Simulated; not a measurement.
# CuSe2: structure and electronic properties

This session takes CuSe2 and sets out to relax cell and atoms and compute bands, density of states and charges.

Computed with an electronic-structure code (DFT r2SCAN, scalar-relativistic, plane waves, PAW, unless a step's input says otherwise).

## 1. The starting structure

Symmetry: Pnnm, No. 58, orthorhombic system. The conventional cell has a = 5.023 Å, b = 6.196 Å, c = 3.747 Å, α = 90.00°, β = 90.00°, γ = 90.00°. Cu (site symmetry 2/m) has 6 Se at 2.56 Å as nearest neighbours. Se (site symmetry m) is surrounded by 1 Se at 2.33 Å and 3 Cu at 2.56 Å.

Coordinates:

```cif
data_structure
_symmetry_space_group_name_H-M 'Pnnm'
_symmetry_Int_Tables_number 58
_cell_length_a 5.0226
_cell_length_b 6.1957
_cell_length_c 3.7468
_cell_angle_alpha 90.000
_cell_angle_beta 90.000
_cell_angle_gamma 90.000
_cell_volume 116.59
loop_
_atom_site_label
_atom_site_type_symbol
_atom_site_symmetry_multiplicity
_atom_site_Wyckoff_symbol
_atom_site_fract_x
_atom_site_fract_y
_atom_site_fract_z
_atom_site_occupancy
Cu1 Cu 2 a 0.00000 0.00000 0.00000 1
Se1 Se 4 g 0.18350 0.38490 0.00000 1
```

Source of the structure: the Crystallography Open Database.

## 2. Quick check of gap, pressure and forces

File input.yaml:

```yaml
crystal:
  lattice:
    - [5.0226, 0.0, 0.0]
    - [0.0, 6.1957, 0.0]
    - [0.0, 0.0, 3.7468]
  atoms:
    - { symbol: Cu, position: [0.0, 0.0, 0.0], spin: 1.0 }
    - { symbol: Cu, position: [0.5, 0.5, 0.5], spin: 1.0 }
    - { symbol: Se, position: [0.1835, 0.3849, 0.0] }
    - { symbol: Se, position: [0.8165, 0.6151, 0.0] }
    - { symbol: Se, position: [0.6835, 0.1151, 0.5] }
    - { symbol: Se, position: [0.3165, 0.8849, 0.5] }
basis:
  ecutwfc: 500
kpoints:
  mp_grid: { grid: [4, 4, 6] }
hamiltonian:
  xc: r2scan
scf:
  occupations: { method: gaussian, width: 0.1 }
  lower_state_search: "off"
output:
  forces: true
  stress: true
  eigenvalues: true
  populations: true
magnetization:
  spin_polarized: true
```

On the command line:

```
> dft run input.yaml --threads 1 --pin off --max-ram 2560MiB --backend cpu --events-out ev --progress --plain --runs-dir out
```

Output, cut to the lines that bear on the results:

```text
[...]
this state was not tested for a lower state beside it, because the mixer in use, unlike msr1, does not test its closes by its own steps (another_mixer; see scf.mixing.algorithm and scf.lower_state_search)
SCF converged after 21 iterations
Magnetization: -0.0000 μB (51.0000 up, 51.0000 down)
Absolute magnetization: 0.0000 μB (∫|ρ↑−ρ↓|, with the PAW one-centre terms)
Spin contamination: 0.0000 ħ² per cell (⟨S²⟩ above its minimum at these occupations)
[...]
  atom   4  Se    -0.10924212    -0.00931711    -0.00000000
  atom   5  Se     0.10924212    -0.00931711     0.00000000
  atom   6  Se    -0.10924212     0.00931711    -0.00000000
[...]
--- Stress (GPa, compression-positive) ---
        0.556584      -0.000000      -0.000000
       -0.000000       0.638814       0.000000
       -0.000000       0.000000       0.405524
  P = ⅓ Tr σ = 0.5336 GPa (5.336 kbar)
--- Band table (eV; the first three rows and the last of 72) ---
[...]
--- Löwdin populations: 6 sites ---
  site symbol       q [e]    m [muB]
     0     Cu     18.3024     0.0000
     1     Cu     18.3024     0.0000
     2     Se     16.2486    -0.0000
     3     Se     16.2486    -0.0000
     4     Se     16.2486    -0.0000
     5     Se     16.2486    -0.0000
  spilling = 0.003931 (of n_electrons = 102.000000)
```

Run time: 3 min. Hardware: 1 thread of Arm Neoverse V1, shared host; peak memory 0.91 GiB.

Site by site:

```tsv
atom	Löwdin electrons
Cu1	18.30
Cu2	18.30
Se3	16.25
Se4	16.25
Se5	16.25
Se6	16.25
```

The Löwdin counts miss 0.40 of the 102 electrons, which the atomic orbitals do not span, so they are no charges.

From the probe: pressure 0.5 GPa, largest force 0.11 eV/Å, gap on this mesh none (metal). By this gap the next run takes a mesh of 8×6×10.

(Part 1 of 3 ends here.)
